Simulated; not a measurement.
# La4ZnCu: one candidate of a structure search, part 4 of 4

Aim: relax a trial structure of La4ZnCu and see where it ends.

DFT PBE, scalar-relativistic, plane waves, PAW. The steps go on from the part before.

**5. Changing settings: mp_grid.grid [3, 3, 3], mixing.algorithm broyden, mixing.beta 0.9, mixing.ndim 16**

The input, input.yaml:

```yaml
crystal:
  lattice:
    - [0.0, 4.5270634729, 4.5270634729]
    - [4.5270634729, 0.0, 4.5270634729]
    - [4.5270634729, 4.5270634729, 0.0]
  atoms:
    - { symbol: La, position: [0.6249480289, 0.6249480289, 0.1251559132] }
    - { symbol: La, position: [0.6249480289, 0.1251559132, 0.6249480289] }
    - { symbol: La, position: [0.1251559132, 0.6249480289, 0.6249480289] }
    - { symbol: La, position: [0.6249480289, 0.6249480289, 0.6249480289] }
    - { symbol: Zn, position: [0.25, 0.25, 0.25] }
    - { symbol: Cu, position: [0.0, 0.0, 0.0] }
basis:
  ecutwfc: 420
kpoints:
  mp_grid: { grid: [3, 3, 3] }
hamiltonian:
  xc: pbe
scf:
  occupations: { method: gaussian, width: 0.1 }
  mixing: { algorithm: broyden, beta: 0.9, ndim: 16 }
output:
  forces: true
  eigenvalues: true
  stress: true
relax:
  adjacent_minimum: "off"
  f_tol: 0.01
  max_steps: 80
  cell: { stress_tol: 0.05 }
```

On the command line:

```sh
> dft run input.yaml --threads 1 --pin off --max-ram 2560MiB --backend cpu --events-out ev --progress --plain --runs-dir out
```

Log:

```text
Warning: RAYON_NUM_THREADS=1 ignored (pool sized by the plan → 1); use --threads N
The last accepted step is kept in <dir> (removed where the run ends without a failure and the disk answers)
Engine: dft, x86_64-unknown-linux-gnu
Pseudopotentials: kind: paw
Pseudopotential: La, paw, valence charge 11, recommended cutoff 420 eV (normal), La.paw
Pseudopotential: Zn, paw, valence charge 12, recommended cutoff 420 eV (normal), Zn.paw
Pseudopotential: Cu, paw, valence charge 19, recommended cutoff 420 eV (normal), Cu.paw
Functional definition: PBE
  parameter kappa = 0.804
  parameter beta = 0.06672455060314922
  exchange = pbe_x(kappa = kappa, mu = beta*pi^2/3)
  correlation = pbe_c(beta = beta)
Crystal: 6 atoms, lattice volume = 185.558 Å³
Basis set: ecut = 420 eV, 3695 PW (Γ), exchange–correlation on 90×90×90 points (8 copies of the dense FFT grid, shifted against one another)
Bands: 45, of which v1, the nominal top of the filled ones, is band 38 counted from 1 (37 counted from 0)
Symmetry: 24 space group operations
Space group: F-43m (ITA 216), of the structure as read, at distance tolerance 5.7e-5 Å
k-points: 4 of 27 (time reversal used)
Non-local potential: La, projectors of the file, l = 0: 3, l = 1: 2, l = 2: 2, l = 3: 3
Non-local potential: Zn, projectors of the file, l = 0: 2, l = 1: 2, l = 2: 3, l = 3: 1
Non-local potential: Cu, projectors of the file, l = 0: 3, l = 1: 2, l = 2: 3, l = 3: 1
PAW form: soft (Blöchl's): semilocal exchange-correlation on the pseudo side does not see the compensation charge
PAW one-centre angular grid: La, 590 points (default); XC on 64 Gauss nodes
PAW one-centre angular grid: Zn, 590 points (default); XC on 64 Gauss nodes
PAW one-centre angular grid: Cu, 590 points (default); XC on 64 Gauss nodes
Initial density: superposition of atomic densities (neutral atoms: chi_scale 0, normalization atom), corrected by the library's trained network
Initial wavefunctions: pseudopotential atomic-orbital guess
Functional: x = pbe(κ = 0.804, μ = 0.2195149727645171), c = pbe(β = 0.06672455060314922)
SCF iter   1: F=—  HF=-34941.188260 eV  |F-HF|=—  |Δ(HF+E_count)|=         —  Δρ=5.93e-3  dr2=2.15e-1  ethr=1.77e-3  ⟨swp⟩=7.8  Hψ=780  notcnv=0
preconditioner: auto → Kerker (q_TF=auto, 2.346 Å⁻¹)  [metal: Δε(μ)=0.073 eV  Ē_g=9.234 eV  σ=0.100 eV  W_gap=0.39  n_scr=50 (ndim 16)  ℏωp=20.9 eV  f_vac=0.000  D(μ)=13.71/eV (n_scr^D=168)]
SCF iter   2: F=—  HF=-34941.171550 eV  |F-HF|=—  |Δ(HF+E_count)|=   1.67e-2  Δρ=3.17e-3  dr2=4.01e-2  ethr=2.86e-4  ⟨swp⟩=4.2  Hψ=410  notcnv=0  defer=3  κ⁻¹=1.0e0(r=1)
SCF iter   3: F=—  HF=-34941.168541 eV  |F-HF|=—  |Δ(HF+E_count)|=   3.01e-3  Δρ=4.61e-3  dr2=2.61e-2  ethr=5.34e-5  ⟨swp⟩=2.8  Hψ=354  notcnv=0  defer=3  κ⁻¹=1.2e-1(r=2)
SCF iter   4: F=—  HF=-34941.167563 eV  |F-HF|=—  |Δ(HF+E_count)|=   9.78e-4  Δρ=4.33e-3  dr2=2.67e-2  ethr=3.48e-5  ⟨swp⟩=2.0  Hψ=363  notcnv=0  defer=3  κ⁻¹=1.7e-2(r=3)
SCF iter   5: F=—  HF=-34941.163623 eV  |F-HF|=—  |Δ(HF+E_count)|=   3.94e-3  Δρ=4.70e-4  dr2=3.90e-4  ethr=3.48e-5  ⟨swp⟩=2.0  Hψ=198  notcnv=0  defer=3  κ⁻¹=1.7e-3(r=4)
SCF iter   6: F=—  HF=-34941.163616 eV  |F-HF|=—  |Δ(HF+E_count)|=   7.39e-6  Δρ=1.69e-4  dr2=3.74e-5  ethr=5.20e-7  ⟨swp⟩=2.0  Hψ=249  notcnv=0  defer=3  κ⁻¹=2.8e-4(r=5)
SCF iter   7: F=—  HF=-34941.163708 eV  |F-HF|=—  |Δ(HF+E_count)|=   9.20e-5  Δρ=9.57e-5  dr2=1.39e-5  ethr=4.99e-8  ⟨swp⟩=2.0  Hψ=289  notcnv=0  defer=3  κ⁻¹=2.3e-5(r=6)
SCF iter   8: F=—  HF=-34941.163707 eV  |F-HF|=—  |Δ(HF+E_count)|=   1.52e-6  Δρ=9.36e-5  dr2=1.24e-5  ethr=1.85e-8  ⟨swp⟩=2.0  Hψ=241  notcnv=0  defer=3  κ⁻¹=2.6e-6(r=7)
SCF iter   9: F=—  HF=-34941.163705 eV  |F-HF|=—  |Δ(HF+E_count)|=   1.94e-6  Δρ=2.86e-5  dr2=1.21e-6  ethr=1.65e-8  ⟨swp⟩=2.0  Hψ=239  notcnv=0  defer=3  κ⁻¹=1.0e-7(r=8)
SCF iter  10: F=—  HF=-34941.163705 eV  |F-HF|=—  |Δ(HF+E_count)|=   1.92e-8  Δρ=2.36e-5  dr2=7.75e-7  ethr=1.62e-9  ⟨swp⟩=1.0  Hψ=177  notcnv=0  defer=3  κ⁻¹=7.7e-9(r=9)
SCF iter  11: F=—  HF=-34941.163705 eV  |F-HF|=—  |Δ(HF+E_count)|=   8.31e-8  Δρ=1.28e-5  dr2=2.22e-7  ethr=1.03e-9  ⟨swp⟩=2.0  Hψ=241  notcnv=0  defer=3  κ⁻¹=7.1e-10(r=10)
SCF iter  12: F=-34941.163705 eV  HF=-34941.163705 eV  |F-HF|=2.52e-8  |Δ(HF+E_count)|=   2.57e-8  Δρ=3.93e-6  dr2=2.17e-8  ethr=1.33e-10  ⟨swp⟩=11.8  Hψ=760  notcnv=0
SCF 1 converged in 12 iterations: F = -34941.163705 eV  dr2 = 2.17e-8
relax step   1: F+E_penalty+E_count = -34941.16370450 eV  Δ(F+E_penalty+E_count) = +0.000e0 eV  max|allowed force component| = 5.216e-2 eV/Å  Δτ_max = 0.0000 Å  P = +0.179 GPa  Ω = 185.558 Å³  (12 SCF iters, dr2 threshold 1.00e-7 eV, accepted)
Crystal: 6 atoms, lattice volume = 186.436 Å³
Initial density: handed on by an earlier stage of this run
Initial wavefunctions: those handed on with the density
iter 1 solved again at ethr=1.24e-4 eV; its pass at ethr=3.10e-3 eV (dr2=9.34e-2 eV) is discarded
SCF iter   1: F=—  HF=-34941.181626 eV  |F-HF|=—  |Δ(HF+E_count)|=         —  Δρ=3.60e-3  dr2=9.60e-2  ethr=1.24e-4  ⟨swp⟩=1.0  Hψ=760  notcnv=0
preconditioner: auto → Kerker (q_TF=auto, 2.344 Å⁻¹)  [metal: Δε(μ)=0.078 eV  Ē_g=9.168 eV  σ=0.100 eV  W_gap=0.37  n_scr=50 (ndim 16)  ℏωp=20.9 eV  f_vac=0.000  D(μ)=14.32/eV (n_scr^D=168)]
SCF iter   2: F=—  HF=-34941.172183 eV  |F-HF|=—  |Δ(HF+E_count)|=   9.44e-3  Δρ=4.98e-3  dr2=3.38e-2  ethr=1.24e-4  ⟨swp⟩=2.0  Hψ=269  notcnv=0  κ⁻¹=1.0e0(r=1)
SCF iter   3: F=—  HF=-34941.186278 eV  |F-HF|=—  |Δ(HF+E_count)|=   1.41e-2  Δρ=9.22e-3  dr2=1.09e-1  ethr=4.51e-5  ⟨swp⟩=2.5  Hψ=356  notcnv=0  κ⁻¹=2.2e-1(r=2)
SCF iter   4: F=—  HF=-34941.166898 eV  |F-HF|=—  |Δ(HF+E_count)|=   1.94e-2  Δρ=2.02e-4  dr2=1.72e-4  ethr=4.51e-5  ⟨swp⟩=2.0  Hψ=371  notcnv=0  defer=1  κ⁻¹=3.1e-4(r=3)
SCF iter   5: F=—  HF=-34941.166939 eV  |F-HF|=—  |Δ(HF+E_count)|=   4.08e-5  Δρ=2.39e-4  dr2=7.40e-5  ethr=2.29e-7  ⟨swp⟩=2.2  Hψ=272  notcnv=0  defer=1  κ⁻¹=1.7e-4(r=4)
SCF iter   6: F=—  HF=-34941.167011 eV  |F-HF|=—  |Δ(HF+E_count)|=   7.19e-5  Δρ=9.64e-5  dr2=1.13e-5  ethr=9.87e-8  ⟨swp⟩=2.0  Hψ=253  notcnv=0  defer=1  κ⁻¹=5.2e-5(r=5)
SCF iter   7: F=—  HF=-34941.167007 eV  |F-HF|=—  |Δ(HF+E_count)|=   3.91e-6  Δρ=1.01e-4  dr2=1.40e-5  ethr=1.51e-8  ⟨swp⟩=2.0  Hψ=250  notcnv=0  defer=1  κ⁻¹=1.5e-6(r=6)
SCF iter   8: F=—  HF=-34941.167005 eV  |F-HF|=—  |Δ(HF+E_count)|=   2.10e-6  Δρ=7.15e-6  dr2=8.75e-8  ethr=2.27e-10  ⟨swp⟩=10.0  Hψ=1079  notcnv=0  κ⁻¹=3.9e-7(r=7)
SCF iter   9: F=—  HF=-34941.167005 eV  |F-HF|=—  |Δ(HF+E_count)|=   2.60e-7  Δρ=3.98e-5  dr2=2.21e-6  ethr=1.17e-10  ⟨swp⟩=6.2  Hψ=822  notcnv=0  κ⁻¹=9.2e-9(r=8)
SCF iter  10: F=—  HF=-34941.167005 eV  |F-HF|=—  |Δ(HF+E_count)|=   2.81e-7  Δρ=1.15e-5  dr2=1.91e-7  ethr=1.17e-10  ⟨swp⟩=3.0  Hψ=359  notcnv=0  κ⁻¹=3.4e-9(r=9)
SCF iter  11: F=-34941.167005 eV  HF=-34941.167005 eV  |F-HF|=1.16e-7  |Δ(HF+E_count)|=   6.74e-9  Δρ=8.82e-6  dr2=1.09e-7  ethr=1.17e-10  ⟨swp⟩=3.5  Hψ=504  notcnv=0
SCF 2 converged in 11 iterations: F = -34941.167005 eV  dr2 = 1.09e-7
relax step   2: F+E_penalty+E_count = -34941.16700492 eV  Δ(F+E_penalty+E_count) = -3.300e-3 eV  max|allowed force component| = 1.492e-2 eV/Å  Δτ_max = 0.0118 Å  P = +0.053 GPa  Ω = 186.436 Å³  energy of the carried Pulay correction = -8.585e-5 eV  (11 SCF iters, dr2 threshold 1.70e-7 eV, accepted)
Crystal: 6 atoms, lattice volume = 186.804 Å³
iter 1 solved again at ethr=2.00e-5 eV; its pass at ethr=3.10e-3 eV (dr2=1.50e-2 eV) is discarded
SCF iter   1: F=—  HF=-34941.169541 eV  |F-HF|=—  |Δ(HF+E_count)|=         —  Δρ=1.46e-3  dr2=1.55e-2  ethr=2.00e-5  ⟨swp⟩=1.0  Hψ=750  notcnv=0
preconditioner: auto → Kerker (q_TF=auto, 2.343 Å⁻¹)  [metal: Δε(μ)=0.071 eV  Ē_g=9.157 eV  σ=0.100 eV  W_gap=0.34  n_scr=50 (ndim 16)  ℏωp=20.9 eV  f_vac=0.000  D(μ)=14.84/eV (n_scr^D=168)]
SCF iter   2: F=—  HF=-34941.168127 eV  |F-HF|=—  |Δ(HF+E_count)|=   1.41e-3  Δρ=2.04e-3  dr2=5.72e-3  ethr=2.00e-5  ⟨swp⟩=2.0  Hψ=260  notcnv=0  κ⁻¹=1.0e0(r=1)
SCF iter   3: F=—  HF=-34941.170357 eV  |F-HF|=—  |Δ(HF+E_count)|=   2.23e-3  Δρ=3.78e-3  dr2=1.85e-2  ethr=7.62e-6  ⟨swp⟩=2.5  Hψ=336  notcnv=0  κ⁻¹=2.1e-1(r=2)
SCF iter   4: F=—  HF=-34941.167211 eV  |F-HF|=—  |Δ(HF+E_count)|=   3.15e-3  Δρ=7.92e-5  dr2=2.40e-5  ethr=7.62e-6  ⟨swp⟩=2.0  Hψ=357  notcnv=0  κ⁻¹=3.2e-4(r=3)
SCF iter   5: F=—  HF=-34941.167223 eV  |F-HF|=—  |Δ(HF+E_count)|=   1.29e-5  Δρ=7.45e-5  dr2=6.90e-6  ethr=3.20e-8  ⟨swp⟩=2.2  Hψ=275  notcnv=0  κ⁻¹=1.7e-4(r=4)
SCF iter   6: F=—  HF=-34941.167279 eV  |F-HF|=—  |Δ(HF+E_count)|=   5.58e-5  Δρ=5.56e-5  dr2=4.29e-6  ethr=9.19e-9  ⟨swp⟩=2.0  Hψ=309  notcnv=0  κ⁻¹=4.4e-5(r=5)
SCF iter   7: F=—  HF=-34941.167279 eV  |F-HF|=—  |Δ(HF+E_count)|=   7.49e-7  Δρ=4.50e-5  dr2=2.79e-6  ethr=5.71e-9  ⟨swp⟩=2.0  Hψ=211  notcnv=0  κ⁻¹=1.0e-6(r=6)
SCF iter   8: F=—  HF=-34941.167278 eV  |F-HF|=—  |Δ(HF+E_count)|=   3.81e-7  Δρ=2.00e-5  dr2=5.92e-7  ethr=3.72e-9  ⟨swp⟩=2.2  Hψ=249  notcnv=0  κ⁻¹=3.3e-7(r=7)
SCF iter   9: F=—  HF=-34941.167278 eV  |F-HF|=—  |Δ(HF+E_count)|=   8.85e-9  Δρ=1.73e-5  dr2=4.21e-7  ethr=7.89e-10  ⟨swp⟩=1.0  Hψ=177  notcnv=0  κ⁻¹=1.1e-8(r=8)
SCF iter  10: F=—  HF=-34941.167278 eV  |F-HF|=—  |Δ(HF+E_count)|=   4.86e-8  Δρ=7.87e-6  dr2=8.60e-8  ethr=5.62e-10  ⟨swp⟩=2.0  Hψ=214  notcnv=0  κ⁻¹=1.3e-9(r=9)
SCF iter  11: F=—  HF=-34941.167278 eV  |F-HF|=—  |Δ(HF+E_count)|=   8.28e-9  Δρ=4.01e-6  dr2=2.26e-8  ethr=1.15e-10  ⟨swp⟩=2.0  Hψ=192  notcnv=0  κ⁻¹=7.5e-11(r=10)
SCF iter  12: F=-34941.167278 eV  HF=-34941.167278 eV  |F-HF|=9.53e-10  |Δ(HF+E_count)|=   3.00e-9  Δρ=7.42e-7  dr2=8.12e-10  ethr=1.85e-11  ⟨swp⟩=8.8  Hψ=820  notcnv=0
SCF 3 converged in 12 iterations: F = -34941.167278 eV  dr2 = 8.12e-10
relax step   3: F+E_penalty+E_count = -34941.16727807 eV  Δ(F+E_penalty+E_count) = -2.731e-4 eV  max|allowed force component| = 5.333e-5 eV/Å  Δτ_max = 0.0048 Å  P = +0.001 GPa  Ω = 186.804 Å³  energy of the carried Pulay correction = -1.217e-4 eV  (12 SCF iters, dr2 threshold 1.39e-8 eV, accepted)
Initial wavefunctions: pseudopotential atomic-orbital guess (no wavefunctions were taken with the density)
iter 1 solved again at ethr=5.41e-6 eV; its pass at ethr=3.10e-3 eV (dr2=4.06e-3 eV) is discarded
SCF iter   1: F=—  HF=-34941.167290 eV  |F-HF|=—  |Δ(HF+E_count)|=         —  Δρ=1.43e-5  dr2=8.45e-8  ethr=5.41e-6  ⟨swp⟩=2.8  Hψ=1178  notcnv=0
eigensolver tolerance schedule: the retry pair's looser diagonalisation over-reported the residual by 47998.09 of it (diagonalisation noise at an unbounded share of the residual, at the tolerance the schedule requests for it); recorded, not acted on — ethr = c·dr2/N_el stays at c = 1.0e-1
preconditioner: auto → Kerker (q_TF=auto, 2.343 Å⁻¹)  [metal: Δε(μ)=0.066 eV  Ē_g=9.150 eV  σ=0.100 eV  W_gap=0.33  n_scr=50 (ndim 16)  ℏωp=20.9 eV  f_vac=0.000  D(μ)=15.25/eV (n_scr^D=168)]
SCF iter   2: F=—  HF=-34941.167365 eV  |F-HF|=—  |Δ(HF+E_count)|=   7.51e-5  Δρ=9.09e-6  dr2=1.59e-7  ethr=1.13e-10  ⟨swp⟩=4.0  Hψ=650  notcnv=0  κ⁻¹=1.0e0(r=1)
SCF iter   3: F=—  HF=-34941.167365 eV  |F-HF|=—  |Δ(HF+E_count)|=   4.02e-9  Δρ=6.30e-6  dr2=4.50e-8  ethr=1.13e-10  ⟨swp⟩=2.0  Hψ=325  notcnv=0  κ⁻¹=2.0e-1(r=2)
SCF iter   4: F=—  HF=-34941.167365 eV  |F-HF|=—  |Δ(HF+E_count)|=   1.09e-8  Δρ=6.50e-6  dr2=7.01e-8  ethr=6.00e-11  ⟨swp⟩=2.0  Hψ=328  notcnv=0  κ⁻¹=1.5e-2(r=3)
SCF iter   5: F=—  HF=-34941.167365 eV  |F-HF|=—  |Δ(HF+E_count)|=   2.92e-9  Δρ=3.03e-6  dr2=1.45e-8  ethr=6.00e-11  ⟨swp⟩=2.0  Hψ=229  notcnv=0  κ⁻¹=8.6e-4(r=4)
SCF iter   6: F=—  HF=-34941.167365 eV  |F-HF|=—  |Δ(HF+E_count)|=   2.82e-9  Δρ=5.42e-7  dr2=7.49e-10  ethr=1.93e-11  ⟨swp⟩=2.0  Hψ=232  notcnv=0  κ⁻¹=3.7e-4(r=5)
SCF iter   7: F=-34941.167365 eV  HF=-34941.167365 eV  |F-HF|=1.46e-11  |Δ(HF+E_count)|=  2.91e-11  Δρ=1.75e-7  dr2=5.42e-11  ethr=1.00e-12  ⟨swp⟩=5.5  Hψ=875  notcnv=0
SCF 4 converged in 7 iterations: F = -34941.167365 eV  dr2 = 5.42e-11
relax step   4: F+E_penalty+E_count = -34941.16736474 eV  Δ(F+E_penalty+E_count) = -8.667e-5 eV  max|allowed force component| = 5.102e-5 eV/Å  Δτ_max = 0.0000 Å  P = +0.001 GPa  Ω = 186.804 Å³  stress off target by 8.16e-4 GPa  SCF on the basis re-selected at this cell (its energy is not comparable with the rows above)  (7 SCF iters)
basis re-selected at this cell: Δ(F+E_penalty+E_count) = -8.667e-5 eV, ΔP = +0.000 GPa vs the last step (what re-selecting the basis moved, of the pressure what is left beyond the Pulay correction that the steps carried, after the strain that the cell walked since its last selection, with what the two solves' SCF thresholds leave and, on support functions, any second-order correction that the steps lacked; it is no measure of the basis error at this ecutwfc). This SCF's stress stands 8.16e-4 GPa from its target on what of the cell is left free (relax.cell.stress_tol is 5.00e-2 GPa) and its largest allowed force component is 5.10e-5 eV/Å (relax.f_tol is 1.00e-2 eV/Å): within both
SCF converged after 7 iterations
Stability not checked: this state was not tested for a lower state beside it, because the mixer in use, unlike msr1, does not test its closes by its own steps (another_mixer; see scf.mixing.algorithm and scf.lower_state_search)
Free energy (F): -34941.167365 eV
Harris-Foulkes:  -34941.167365 eV  (|F-HF|=1.46e-11)
Internal energy: -34941.091130 eV  (E = F + TS)
E sigma→0 (E₀):  -34941.129248 eV
Entropy (-TS):   -0.076234 eV (-12.706 meV/atom)
Fermi energy:    10.278328 eV
--- Per-component energies (eV) ---
  E_band       = -631.140206
  E_kinetic    = 1212.397043
  E_local      = -9102.714809  (includes V_loc(G=0)·N_el)
  E_nonlocal   = 1389.759255
  E_hartree    = 3868.688601
  E_xc         = -783.361032
  E_vxc        = -756.928141  (∫ρ·V_xc dr)
  E_paw        = -25161.259525  (= ΣΔE_a)
  E_vpaw       = -1111.030677  (= ΣTr[D̂ρ^β])
  E_aug_tail   = -0.000008  (compensation charges beyond the density's cutoff)
  E_ewald      = -6364.600656
  E_smearing   = -0.076234  (= −TS)
  E_closure    = -0.000000  (closes the sum)
  Σ components = -34941.167365   (vs F -34941.167365, Δ=0.00e0)
--- Forces (eV/Å), atoms counted from 1 ---
  atom   1  La     0.00005102     0.00005102    -0.00005102
  atom   2  La     0.00005102    -0.00005102     0.00005102
  atom   3  La    -0.00005102     0.00005102     0.00005102
  atom   4  La    -0.00005102    -0.00005102    -0.00005102
  atom   5  Zn     0.00000000     0.00000000     0.00000000
  atom   6  Cu     0.00000000    -0.00000000    -0.00000000
  max |Σ_I F_I| component: 2.47e-17 eV/Å
--- Stress (GPa, compression-positive) ---
        0.000816      -0.000000      -0.000000
       -0.000000       0.000816       0.000000
       -0.000000       0.000000       0.000816
  P = ⅓ Tr σ = 0.0008 GPa (0.008 kbar)
--- Band table (eV) ---
  k-point 0: bands = ["-101.5525", "-58.9399", "-58.9399", "-58.9399", "-22.8518", "-22.1804", "-22.1804", "-22.1804", "-8.6220", "-7.1553", "-7.1553", "-7.1553", "-6.6376", "-6.6376", "-5.2826", "-5.2826", "-5.2826", "-4.8523", "-4.8523", "-4.8523", "3.7664", "3.7664", "3.7720", "3.7720", "3.7720", "5.6454", "7.5153", "8.2276", "8.2276", "8.2276", "8.2886", "8.2886", "8.4860", "8.4860", "8.4860", "9.3696", "9.6125", "9.6125", "9.6125", "10.1714", "10.1714", "11.4506", "11.6976", "11.6976", "11.6976"]
  k-point 1: bands = ["-101.5525", "-58.9399", "-58.9399", "-58.9399", "-22.7477", "-22.3042", "-22.1814", "-22.1814", "-8.2135", "-6.9785", "-6.9785", "-6.9435", "-6.4538", "-6.4538", "-5.7578", "-5.6970", "-5.6970", "-5.2815", "-4.9179", "-4.9179", "3.7619", "3.7619", "3.7663", "3.7729", "3.7729", "6.2856", "7.5595", "8.2272", "8.2374", "8.2374", "8.2700", "8.2700", "8.4171", "9.2597", "9.2597", "9.4008", "9.9189", "9.9189", "10.7632", "10.7632", "10.8455", "11.3243", "11.3243", "11.3412", "11.6333"]
  k-point 2: bands = ["-101.5525", "-58.9399", "-58.9399", "-58.9399", "-22.6976", "-22.3595", "-22.1825", "-22.1825", "-7.9802", "-7.2142", "-6.7202", "-6.7202", "-6.6104", "-6.3373", "-5.7866", "-5.7164", "-5.7164", "-5.6613", "-5.0005", "-5.0005", "3.7559", "3.7646", "3.7702", "3.7702", "3.7711", "6.4737", "7.7330", "8.2245", "8.2245", "8.2289", "8.2789", "8.2846", "8.8098", "9.3953", "9.3953", "9.4997", "10.0888", "10.2771", "10.2771", "10.8450", "10.9509", "11.0974", "11.4161", "11.4161", "11.7711"]
  k-point 3: bands = ["-101.5525", "-58.9399", "-58.9399", "-58.9399", "-22.6192", "-22.4443", "-22.1833", "-22.1824", "-7.7194", "-7.0635", "-6.7270", "-6.6347", "-6.6051", "-6.4745", "-5.8639", "-5.8368", "-5.7662", "-5.6009", "-5.3475", "-4.9942", "3.7571", "3.7614", "3.7667", "3.7703", "3.7716", "6.7808", "7.7234", "8.2019", "8.2557", "8.2575", "8.2615", "8.3361", "9.0296", "9.1984", "9.8509", "10.1662", "10.2776", "10.3436", "10.4608", "10.5525", "10.8080", "10.9377", "10.9996", "11.2844", "11.4762"]
--- Relaxed structure (3 steps of the walk, 3 accepted, 1 SCFs on fresh bases) ---
  F+E_penalty+E_count = -34941.16736474 eV   max|allowed force component| = 5.102e-5 eV/Å   (the final SCF, on the basis selected at the relaxed cell)
  cell:  # Å, volume = 186.8035 Å³
    - [2.6495934571057068e-33, 4.537169908435289, 4.537169908435289]
    - [4.537169908435289, 3.566760423026913e-33, 4.537169908435289]
    - [4.537169908435289, 4.537169908435289, 5.808724117500973e-33]
  atoms:
    - { symbol: La, position: [0.6238889389654781, 0.6238889389654781, 0.12833318310356523] }
    - { symbol: La, position: [0.6238889389654781, 0.12833318310356523, 0.623888938965478] }
    - { symbol: La, position: [0.12833318310356523, 0.6238889389654781, 0.623888938965478] }
    - { symbol: La, position: [0.6238889389654781, 0.6238889389654781, 0.6238889389654781] }
    - { symbol: Zn, position: [0.25, 0.25, 0.25] }
    - { symbol: Cu, position: [1.2123641308112107e-18, 1.0367355808879384e-18, 1.1804316671887972e-18] }
```

It took 17 s on 1 thread of AMD EPYC 7B13 (Zen 3), shared host; peak memory 0.49 GiB.

```
    run     ending   energy change  pressure (GPa)  gap (eV)  force (eV/Å)  cycles  time
 step 4  converged               0             0.0      0.00          0.00       -  75 s
variant  converged  +27.3 meV/atom             0.0      0.00          0.00       -  17 s
```

Changing the k-point mesh and mixing moves the energy by +27.3 meV/atom, and the final volume goes from 186.16 to 186.80 Å³. The energy is not variational in the mesh, so the sign tells nothing. Of the settings changed, the mesh is the one that moves energies this far. These settings are too coarse to quote as the system's properties.

**6. What came out**

The summary covers parts 1 to 4. Changes of volume or cell count from the first structure of part 1.

| quantity | value |
| --- | --- |
| symmetry at the end (tolerance 0.05 Å) | space group F-43m (No. 216) |
| conventional cell | a = 9.064 Å, b = 9.064 Å, c = 9.064 Å, α = 90.00°, β = 90.00°, γ = 90.00° |
| volume | 31.03 Å³/atom |
| energy over the elements | +0.55 eV/atom |
| gap on the mesh | none (metal) |

What this shows: The space group F-43m (No. 216) is kept, and the volume per atom grows by 22.8 % from the first guess. With a positive formation energy it can't be a ground state. No finished test with a distortion of lower symmetry is shown, so the end may be a saddle point. Spin-orbit coupling is left out for La.
